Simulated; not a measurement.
# C2H5BOSi: single points with varied inputs

How do the results and run time of C2H5BOSi respond when the settings are drawn wide?

The runs use an electronic-structure code, Gaussian basis; the settings change from run to run.

### Step 1. The molecule

The geometry comes from an earlier relaxation with PBE0-D4 in a triple-zeta def2 set; it is a stationary point, not always the lowest conformer.

10 atoms, charge 0, spin multiplicity 1.

Atoms are counted from 1 here; the program's logs count them from 0.

Bond lengths: B1–C2 1.542 Å, B1–H6 1.192 Å, B1–H7 1.194 Å, C2–C3 1.358 Å, C2–O5 1.405 Å, C3–Si4 1.840 Å, C3–H8 1.078 Å, Si4–O5 1.696 Å, Si4–H9 1.483 Å, Si4–H10 1.483 Å. Angles: C2–B1–H6 121.2°, C2–B1–H7 117.5°, H6–B1–H7 121.3°, B1–C2–C3 129.4°, B1–C2–O5 122.1°, C3–C2–O5 108.5°, C2–C3–Si4 84.3°, C2–C3–H8 127.1°, Si4–C3–H8 148.6°, C3–Si4–O5 78.6°, C3–Si4–H9 119.2°, C3–Si4–H10 119.2°, O5–Si4–H9 113.0°, O5–Si4–H10 113.0°, H9–Si4–H10 110.0°, C2–O5–Si4 88.6°.

Geometry (Å):

```
B    -1.0591   -0.3598   -1.6539
C    -0.2102   -0.0356   -0.4076
C    -0.1468   -0.6816    0.7852
Si    1.0796    0.6205    1.2180
O     0.6678    1.0610   -0.3672
H    -0.9999    0.3149   -2.6349
H    -1.7774   -1.3117   -1.5985
H    -0.6962   -1.5615    1.0779
H     2.5080    0.2501    1.3646
H     0.7173    1.6525    2.2194
```

### Step 2. wB97X/STO-3G

Set apart from the defaults: charge -1, multiplicity 2, finite nuclei, the search for lower states set to off.

Input file in.yaml:

```yaml
crystal:
  periodic: [false, false, false]
  atoms:
    - {symbol: B, position_ang: [-1.059147, -0.359847, -1.653854]}
    - {symbol: C, position_ang: [-0.210169, -0.035556, -0.407640]}
    - {symbol: C, position_ang: [-0.146824, -0.681647, 0.785152]}
    - {symbol: Si, position_ang: [1.079621, 0.620538, 1.217973]}
    - {symbol: O, position_ang: [0.667796, 1.060952, -0.367221]}
    - {symbol: H, position_ang: [-0.999903, 0.314906, -2.634924]}
    - {symbol: H, position_ang: [-1.777439, -1.311717, -1.598531]}
    - {symbol: H, position_ang: [-0.696152, -1.561483, 1.077876]}
    - {symbol: H, position_ang: [2.508040, 0.250085, 1.364629]}
    - {symbol: H, position_ang: [0.717276, 1.652469, 2.219440]}
basis:
  gaussian: {orbitals: STO-3G, nuclear_model: gaussian}
total_charge: -1
magnetization: {spin_polarized: true, initial_magnetization: 1}
hamiltonian: {xc: {name: wB97X}}
scf: {lower_state_search: off}
```

The run is started by

```bash
> dft run in.yaml --threads 2 --pin off --events-out ev --progress --plain --max-ram 4352MiB
```

Standard output:

```text
Functional definition: wB97X
  name "wB97X"
  cite "Chai & Head-Gordon, J. Chem. Phys. 128, 084106 (2008) doi:10.1063/1.2834918"
  cite "Becke, J. Chem. Phys. 107, 8554 (1997) doi:10.1063/1.475007"
  parameter omega = 0.3/bohr
  parameter cx = 0.157706
  parameter cx1 = 0.726479
  parameter cx2 = 1.04760
  parameter cx3 = -5.70635
  parameter cx4 = 13.2794
  parameter css1 = -4.33879
  parameter css2 = 18.2308
  parameter css3 = -31.7430
  parameter css4 = 17.2901
  parameter cos1 = 2.37031
  parameter cos2 = -11.3995
  parameter cos3 = 6.58405
  parameter cos4 = -3.78132
  # The coefficients of nought are those of the uniform gas.
  exchange = spin_sum(e_x_unif_sr(omega)*poly(b97_u_x, 1 - cx, cx1, cx2, cx3, cx4)) + cx*exact_x_sr(omega)
      + exact_x_lr(omega)
  correlation = spin_sum(e_c_pw_same_spin*poly(b97_u_same, 1, css1, css2, css3, css4))
      + integral(e_c_pw_opposite_spin*poly(b97_u_opposite, 1, cos1, cos2, cos3, cos4))
these checks for a lower state are left out or cut short: stability, starts, cluster_reference, orbital_swaps, neighbouring_geometries, increment
445 factors; integrals over basis functions are off by at most 6.4e-5 eV
176 factors; integrals over basis functions are off by at most 1.7e-6 eV
mean field evaluation 1: about -12593.9453 eV, gradient 1.9e1 eV
mean field evaluation 2: about -12596.1071 eV, gradient 9.7e0 eV
mean field evaluation 4: about -12596.6364 eV, gradient 5.9e-1 eV
mean field evaluation 8: about -12596.5713 eV, gradient 5.5e-2 eV
mean field evaluation 16: about -12596.5713 eV, gradient 8.0e-5 eV
mean field -12596.57134394 eV, -462.9154586270 hartree, gradient 2.9e-6 eV, S^2 0.771094; 0 other end points of the search recorded, 0 dependent functions left out
reference -12596.57132382 eV, -462.9154578877 hartree; 23, 22 occupied and 11, 12 virtual orbitals, 445 factors
Total energy: -12596.57132382 eV, -462.9154578877 hartree
Checks for a lower state left out: stability, starts, cluster_reference, orbital_swaps, neighbouring_geometries, increment
```

It took 0.95 s on 2 threads of AMD EPYC 9R45, shared host.

⟨S²⟩ 0.771.

### Step 3. wB97X/def2-SVP

Set apart from the defaults: atoms shaken by 0.03 Å, high accuracy, the search for lower states set to off.

Input file in.yaml:

```yaml
crystal:
  periodic: [false, false, false]
  atoms:
    - {symbol: B, position_ang: [-1.003880, -0.360259, -1.681852]}
    - {symbol: C, position_ang: [-0.218909, -0.006904, -0.411867]}
    - {symbol: C, position_ang: [-0.128657, -0.648984, 0.752071]}
    - {symbol: Si, position_ang: [1.085343, 0.642244, 1.182008]}
    - {symbol: O, position_ang: [0.676768, 1.031490, -0.320814]}
    - {symbol: H, position_ang: [-1.022570, 0.284027, -2.605375]}
    - {symbol: H, position_ang: [-1.805065, -1.287228, -1.607210]}
    - {symbol: H, position_ang: [-0.654116, -1.530402, 1.098581]}
    - {symbol: H, position_ang: [2.482480, 0.237335, 1.396870]}
    - {symbol: H, position_ang: [0.715404, 1.651810, 2.205421]}
basis:
  gaussian: {orbitals: def2-SVP}
hamiltonian: {xc: {name: wB97X}}
accuracy: high
scf: {lower_state_search: off}
```

Launched as before.

Standard output:

```text
Functional definition: wB97X
  name "wB97X"
  cite "Chai & Head-Gordon, J. Chem. Phys. 128, 084106 (2008) doi:10.1063/1.2834918"
  cite "Becke, J. Chem. Phys. 107, 8554 (1997) doi:10.1063/1.475007"
  parameter omega = 0.3/bohr
  parameter cx = 0.157706
  parameter cx1 = 0.726479
  parameter cx2 = 1.04760
  parameter cx3 = -5.70635
  parameter cx4 = 13.2794
  parameter css1 = -4.33879
  parameter css2 = 18.2308
  parameter css3 = -31.7430
  parameter css4 = 17.2901
  parameter cos1 = 2.37031
  parameter cos2 = -11.3995
  parameter cos3 = 6.58405
  parameter cos4 = -3.78132
  # The coefficients of nought are those of the uniform gas.
  exchange = spin_sum(e_x_unif_sr(omega)*poly(b97_u_x, 1 - cx, cx1, cx2, cx3, cx4)) + cx*exact_x_sr(omega)
      + exact_x_lr(omega)
  correlation = spin_sum(e_c_pw_same_spin*poly(b97_u_same, 1, css1, css2, css3, css4))
      + integral(e_c_pw_opposite_spin*poly(b97_u_opposite, 1, cos1, cos2, cos3, cos4))
these checks for a lower state are left out or cut short: stability, starts, cluster_reference, orbital_swaps, neighbouring_geometries, increment
2305 factors; integrals over basis functions are off by at most 3.4e-9 eV
402 factors; integrals over basis functions are off by at most 2.0e-9 eV
mean field evaluation 1: about -12743.4248 eV, gradient 4.0e1 eV
mean field evaluation 2: about -12744.3330 eV, gradient 3.7e1 eV
mean field evaluation 4: about -12746.7690 eV, gradient 2.1e0 eV
mean field evaluation 8: about -12746.9385 eV, gradient 1.2e-1 eV
mean field evaluation 16: about -12746.9386 eV, gradient 5.8e-5 eV
mean field -12746.93858421 eV, -468.4413527843 hartree, gradient 8.4e-8 eV, S^2 0.000000; 0 other end points of the search recorded, 0 dependent functions left out
reference -12746.93858091 eV, -468.4413526632 hartree; 22, 22 occupied and 77, 77 virtual orbitals, 2305 factors
Total energy: -12746.93858091 eV, -468.4413526632 hartree
Checks for a lower state left out: stability, starts, cluster_reference, orbital_swaps, neighbouring_geometries, increment
```

Run time: 4 s. Hardware: 2 threads of AMD EPYC 9R45, shared host; peak memory 0.43 GiB.

### Step 4. wPBEh/6-31++G**

Options: multiplicity 3, coordinates scaled by 0.92.

Input file in.yaml:

```yaml
crystal:
  periodic: [false, false, false]
  atoms:
    - {symbol: B, position_ang: [-0.974415, -0.331060, -1.521546]}
    - {symbol: C, position_ang: [-0.193355, -0.032711, -0.375028]}
    - {symbol: C, position_ang: [-0.135078, -0.627116, 0.722340]}
    - {symbol: Si, position_ang: [0.993251, 0.570895, 1.120535]}
    - {symbol: O, position_ang: [0.614373, 0.976076, -0.337843]}
    - {symbol: H, position_ang: [-0.919911, 0.289713, -2.424130]}
    - {symbol: H, position_ang: [-1.635244, -1.206780, -1.470648]}
    - {symbol: H, position_ang: [-0.640460, -1.436564, 0.991646]}
    - {symbol: H, position_ang: [2.307397, 0.230078, 1.255458]}
    - {symbol: H, position_ang: [0.659894, 1.520272, 2.041885]}
basis:
  gaussian: {orbitals: "6-31++G**"}
magnetization: {spin_polarized: true, initial_magnetization: 2}
hamiltonian: {xc: {name: wPBEh}}
```

Launched as before.

Standard output:

```text
Functional definition: wPBEh
  name "wPBEh"
  cite "Heyd, Scuseria & Ernzerhof, J. Chem. Phys. 118, 8207 (2003) doi:10.1063/1.1564060"
  cite "Krukau, Vydrov, Izmaylov & Scuseria, J. Chem. Phys. 125, 224106 (2006) doi:10.1063/1.2404663"
  cite "Heyd & Scuseria, J. Chem. Phys. 120, 7274 (2004) doi:10.1063/1.1668634"
  cite "Ernzerhof & Perdew, J. Chem. Phys. 109, 3313 (1998) doi:10.1063/1.476928"
  cite "Perdew, Burke & Ernzerhof, Phys. Rev. Lett. 77, 3865 (1996) doi:10.1103/PhysRevLett.77.3865"
  parent pbe
  parameter a = 0.25
  parameter omega = 0.11/bohr
  exchange = wpbe_x - a*pbe_x_sr(omega) + a*exact_x_sr(omega)
  correlation = pbe_c
1282 factors; their error is unknown
143 factors; integrals over basis functions are off by at most 1.2e-6 eV
mean field evaluation 1: about -12719.6371 eV, gradient 5.7e1 eV
mean field evaluation 2: about -12552.7244 eV, gradient 1.5e2 eV
mean field evaluation 4: about -12740.3365 eV, gradient 1.1e1 eV
mean field evaluation 8: about -12740.9217 eV, gradient 2.7e-1 eV
mean field evaluation 16: about -12740.9551 eV, gradient 1.9e-3 eV
mean field -12740.95510405 eV, -468.2214639443 hartree, gradient 1.3e-5 eV, S^2 2.006601; 2 other end points of the search recorded, 0 dependent functions left out
reference -12740.95520260 eV, -468.2214675658 hartree; 23, 21 occupied and 106, 108 virtual orbitals, 1282 factors
Total energy: -12740.95520260 eV, -468.2214675658 hartree
```

It took 2.5 s on 2 threads of AMD EPYC 9R45, shared host; peak memory 0.44 GiB.

⟨S²⟩ 2.007.

### Step 5. wB97/def2-mTZVP

This run has finite nuclei, a point charge of 0.50 e beside it, the search for lower states set to full.

Input file in.yaml:

```yaml
crystal:
  periodic: [false, false, false]
  atoms:
    - {symbol: B, position_ang: [-1.059147, -0.359847, -1.653854]}
    - {symbol: C, position_ang: [-0.210169, -0.035556, -0.407640]}
    - {symbol: C, position_ang: [-0.146824, -0.681647, 0.785152]}
    - {symbol: Si, position_ang: [1.079621, 0.620538, 1.217973]}
    - {symbol: O, position_ang: [0.667796, 1.060952, -0.367221]}
    - {symbol: H, position_ang: [-0.999903, 0.314906, -2.634924]}
    - {symbol: H, position_ang: [-1.777439, -1.311717, -1.598531]}
    - {symbol: H, position_ang: [-0.696152, -1.561483, 1.077876]}
    - {symbol: H, position_ang: [2.508040, 0.250085, 1.364629]}
    - {symbol: H, position_ang: [0.717276, 1.652469, 2.219440]}
basis:
  gaussian: {orbitals: def2-mTZVP, nuclear_model: gaussian, point_charges: [{charge: 0.50, position_ang: [7.048, 0.994, 0.449]}]}
hamiltonian: {xc: {name: wB97}}
scf: {lower_state_search: full}
```

Same command.

Standard output:

```text
Functional definition: wB97
  name "wB97"
  cite "Chai & Head-Gordon, J. Chem. Phys. 128, 084106 (2008) doi:10.1063/1.2834918"
  cite "Becke, J. Chem. Phys. 107, 8554 (1997) doi:10.1063/1.475007"
  parameter omega = 0.4/bohr
  parameter cx1 = 1.13116
  parameter cx2 = -2.74915
  parameter cx3 = 12.0900
  parameter cx4 = -5.71642
  parameter css1 = -2.55352
  parameter css2 = 11.8926
  parameter css3 = -26.9452
  parameter css4 = 17.0927
  parameter cos1 = 3.99051
  parameter cos2 = -17.0066
  parameter cos3 = 1.07292
  parameter cos4 = 8.88211
  # The coefficients of nought are those of the uniform gas.
  exchange = spin_sum(e_x_unif_sr(omega)*poly(b97_u_x, 1, cx1, cx2, cx3, cx4)) + exact_x_lr(omega)
  correlation = spin_sum(e_c_pw_same_spin*poly(b97_u_same, 1, css1, css2, css3, css4))
      + integral(e_c_pw_opposite_spin*poly(b97_u_opposite, 1, cos1, cos2, cos3, cos4))
1128 factors; their error is unknown
416 factors; integrals over basis functions are off by at most 1.9e-5 eV
mean field evaluation 1: about -12751.3157 eV, gradient 4.5e1 eV
mean field evaluation 2: about -12752.1720 eV, gradient 4.4e1 eV
mean field evaluation 4: about -12755.3735 eV, gradient 2.6e0 eV
mean field evaluation 8: about -12755.3951 eV, gradient 5.3e-2 eV
mean field evaluation 16: about -12755.3592 eV, gradient 6.8e-5 eV
mean field -12755.35922499 eV, -468.7508056254 hartree, gradient 2.5e-5 eV, S^2 0.000000; 0 other end points of the search recorded, 0 dependent functions left out
reference -12755.35921277 eV, -468.7508051762 hartree; 22, 22 occupied and 96, 96 virtual orbitals, 1128 factors
Total energy: -12755.35921277 eV, -468.7508051762 hartree
```

Run time: 1.9 s. Hardware: 2 threads of AMD EPYC 9R45, shared host; peak memory 0.25 GiB.

### Step 6. wB97/def2-TZVPP

Options: atoms shaken by 0.08 Å, a point charge of 1.00 e beside it.

Input file in.yaml:

```yaml
crystal:
  periodic: [false, false, false]
  atoms:
    - {symbol: B, position_ang: [-0.966700, -0.325266, -1.540256]}
    - {symbol: C, position_ang: [-0.092363, -0.042381, -0.311897]}
    - {symbol: C, position_ang: [-0.238506, -0.614082, 0.697574]}
    - {symbol: Si, position_ang: [1.208774, 0.636817, 1.080051]}
    - {symbol: O, position_ang: [0.665064, 1.145393, -0.450556]}
    - {symbol: H, position_ang: [-0.958083, 0.312688, -2.647795]}
    - {symbol: H, position_ang: [-1.736543, -1.326670, -1.686463]}
    - {symbol: H, position_ang: [-0.584647, -1.546663, 1.050574]}
    - {symbol: H, position_ang: [2.479957, 0.390324, 1.269168]}
    - {symbol: H, position_ang: [0.638341, 1.573766, 2.150053]}
basis:
  gaussian: {orbitals: def2-TZVPP, point_charges: [{charge: 1.00, position_ang: [5.868, -0.129, 0.916]}]}
hamiltonian: {xc: {name: wB97}}
output: {forces: true}
```

The command is unchanged.

Standard output:

```text
Functional definition: wB97
  name "wB97"
  cite "Chai & Head-Gordon, J. Chem. Phys. 128, 084106 (2008) doi:10.1063/1.2834918"
  cite "Becke, J. Chem. Phys. 107, 8554 (1997) doi:10.1063/1.475007"
  parameter omega = 0.4/bohr
  parameter cx1 = 1.13116
  parameter cx2 = -2.74915
  parameter cx3 = 12.0900
  parameter cx4 = -5.71642
  parameter css1 = -2.55352
  parameter css2 = 11.8926
  parameter css3 = -26.9452
  parameter css4 = 17.0927
  parameter cos1 = 3.99051
  parameter cos2 = -17.0066
  parameter cos3 = 1.07292
  parameter cos4 = 8.88211
  # The coefficients of nought are those of the uniform gas.
  exchange = spin_sum(e_x_unif_sr(omega)*poly(b97_u_x, 1, cx1, cx2, cx3, cx4)) + exact_x_lr(omega)
  correlation = spin_sum(e_c_pw_same_spin*poly(b97_u_same, 1, css1, css2, css3, css4))
      + integral(e_c_pw_opposite_spin*poly(b97_u_opposite, 1, cos1, cos2, cos3, cos4))
1263 factors; their error is unknown
419 factors; integrals over basis functions are off by at most 3.2e-5 eV
mean field evaluation 1: about -12748.1184 eV, gradient 5.0e1 eV
mean field evaluation 2: about -12749.2395 eV, gradient 4.8e1 eV
mean field evaluation 4: about -12753.2352 eV, gradient 3.3e0 eV
mean field evaluation 8: about -12753.2610 eV, gradient 4.1e-2 eV
mean field evaluation 16: about -12753.2265 eV, gradient 3.8e-4 eV
mean field -12753.22654273 eV, -468.6724309979 hartree, gradient 8.5e-5 eV, S^2 0.000000; 0 other end points of the search recorded, 0 dependent functions left out
the calculation of the forces begins
reference -12753.22653029 eV, -468.6724305406 hartree; 22, 22 occupied and 214, 214 virtual orbitals, 1263 factors
Total energy: -12753.22653029 eV, -468.6724305406 hartree
Atom 0 at    -0.966700    -0.325266    -1.540256 Å, force    -1.551230    -0.950615    -3.825516 eV/Å
Atom 1 at    -0.092363    -0.042381    -0.311897 Å, force    -2.273653     6.356117   -15.659775 eV/Å
Atom 2 at    -0.238506    -0.614082     0.697574 Å, force     3.242025    -5.420376    14.298711 eV/Å
Atom 3 at     1.208774     0.636817     1.080051 Å, force    -7.090262     1.883522     1.129948 eV/Å
Atom 4 at     0.665064     1.145393    -0.450556 Å, force     1.745655    -0.715626     1.716836 eV/Å
Atom 5 at    -0.958083     0.312688    -2.647795 Å, force     0.213632    -0.348026     1.625969 eV/Å
Atom 6 at    -1.736543    -1.326670    -1.686463 Å, force     0.924770     1.036446     0.850478 eV/Å
Atom 7 at    -0.584647    -1.546663     1.050574 Å, force    -0.828400    -0.541848    -0.086763 eV/Å
Atom 8 at     2.479957     0.390324     1.269168 Å, force     4.659921    -1.064739     0.410770 eV/Å
Atom 9 at     0.638341     1.573766     2.150053 Å, force     0.977752    -0.252117    -0.448329 eV/Å
Dipole moment:    -0.074839    -0.288424     0.283862 e Å
```

Wall time 4.2 s (2 threads of AMD EPYC 9R45, shared host); peak memory 0.46 GiB.

Largest force 17.053 eV/Å, dipole 1.98 D.

### Step 7. wPBEh/cc-pVTZ

Set apart from the defaults: high accuracy.

Input file in.yaml:

```yaml
crystal:
  periodic: [false, false, false]
  atoms:
    - {symbol: B, position_ang: [-1.059147, -0.359847, -1.653854]}
    - {symbol: C, position_ang: [-0.210169, -0.035556, -0.407640]}
    - {symbol: C, position_ang: [-0.146824, -0.681647, 0.785152]}
    - {symbol: Si, position_ang: [1.079621, 0.620538, 1.217973]}
    - {symbol: O, position_ang: [0.667796, 1.060952, -0.367221]}
    - {symbol: H, position_ang: [-0.999903, 0.314906, -2.634924]}
    - {symbol: H, position_ang: [-1.777439, -1.311717, -1.598531]}
    - {symbol: H, position_ang: [-0.696152, -1.561483, 1.077876]}
    - {symbol: H, position_ang: [2.508040, 0.250085, 1.364629]}
    - {symbol: H, position_ang: [0.717276, 1.652469, 2.219440]}
basis:
  gaussian: {orbitals: cc-pVTZ}
hamiltonian: {xc: {name: wPBEh}}
accuracy: high
output: {forces: true}
```

Launched as before.

Standard output:

```text
Functional definition: wPBEh
  name "wPBEh"
  cite "Heyd, Scuseria & Ernzerhof, J. Chem. Phys. 118, 8207 (2003) doi:10.1063/1.1564060"
  cite "Krukau, Vydrov, Izmaylov & Scuseria, J. Chem. Phys. 125, 224106 (2006) doi:10.1063/1.2404663"
  cite "Heyd & Scuseria, J. Chem. Phys. 120, 7274 (2004) doi:10.1063/1.1668634"
  cite "Ernzerhof & Perdew, J. Chem. Phys. 109, 3313 (1998) doi:10.1063/1.476928"
  cite "Perdew, Burke & Ernzerhof, Phys. Rev. Lett. 77, 3865 (1996) doi:10.1103/PhysRevLett.77.3865"
  parent pbe
  parameter a = 0.25
  parameter omega = 0.11/bohr
  exchange = wpbe_x - a*pbe_x_sr(omega) + a*exact_x_sr(omega)
  correlation = pbe_c
3971 factors; integrals over basis functions are off by at most 4.0e-9 eV
113 factors; integrals over basis functions are off by at most 1.8e-9 eV
mean field evaluation 1: about -12742.3889 eV, gradient 5.4e1 eV
mean field evaluation 2: about -12734.0705 eV, gradient 8.0e1 eV
mean field evaluation 4: about -12748.5826 eV, gradient 4.6e0 eV
mean field evaluation 8: about -12748.8221 eV, gradient 8.1e-1 eV
mean field evaluation 16: about -12748.8236 eV, gradient 2.3e-4 eV
mean field -12748.82357891 eV, -468.5106250619 hartree, gradient 6.7e-8 eV, S^2 0.000000; 0 other end points of the search recorded, 0 dependent functions left out
the calculation of the forces begins
reference -12748.82358331 eV, -468.5106252235 hartree; 22, 22 occupied and 202, 202 virtual orbitals, 3971 factors
Total energy: -12748.82358331 eV, -468.5106252235 hartree
Atom 0 at    -1.059147    -0.359847    -1.653854 Å, force    -0.010738    -0.002424    -0.018339 eV/Å
Atom 1 at    -0.210169    -0.035556    -0.407640 Å, force    -0.036872    -0.036991    -0.016214 eV/Å
Atom 2 at    -0.146824    -0.681647     0.785152 Å, force    -0.085665    -0.082670    -0.044475 eV/Å
Atom 3 at     1.079621     0.620538     1.217973 Å, force     0.116169     0.007800     0.231653 eV/Å
Atom 4 at     0.667796     1.060952    -0.367221 Å, force    -0.048949     0.061875    -0.204721 eV/Å
Atom 5 at    -0.999903     0.314906    -2.634924 Å, force    -0.005285    -0.019368     0.020455 eV/Å
Atom 6 at    -1.777439    -1.311717    -1.598531 Å, force     0.014451     0.022809    -0.006759 eV/Å
Atom 7 at    -0.696152    -1.561483     1.077876 Å, force     0.017833     0.024846    -0.003856 eV/Å
Atom 8 at     2.508040     0.250085     1.364629 Å, force     0.045566    -0.008462     0.008641 eV/Å
Atom 9 at     0.717276     1.652469     2.219440 Å, force    -0.006509     0.032584     0.033615 eV/Å
Dipole moment:     0.023891    -0.166011     0.322287 e Å
```

Wall time 12 s (2 threads of AMD EPYC 9R45, shared host); peak memory 1.5 GiB.

Largest force 0.259 eV/Å, dipole 1.75 D.

(Continued in part 2 of 2.)
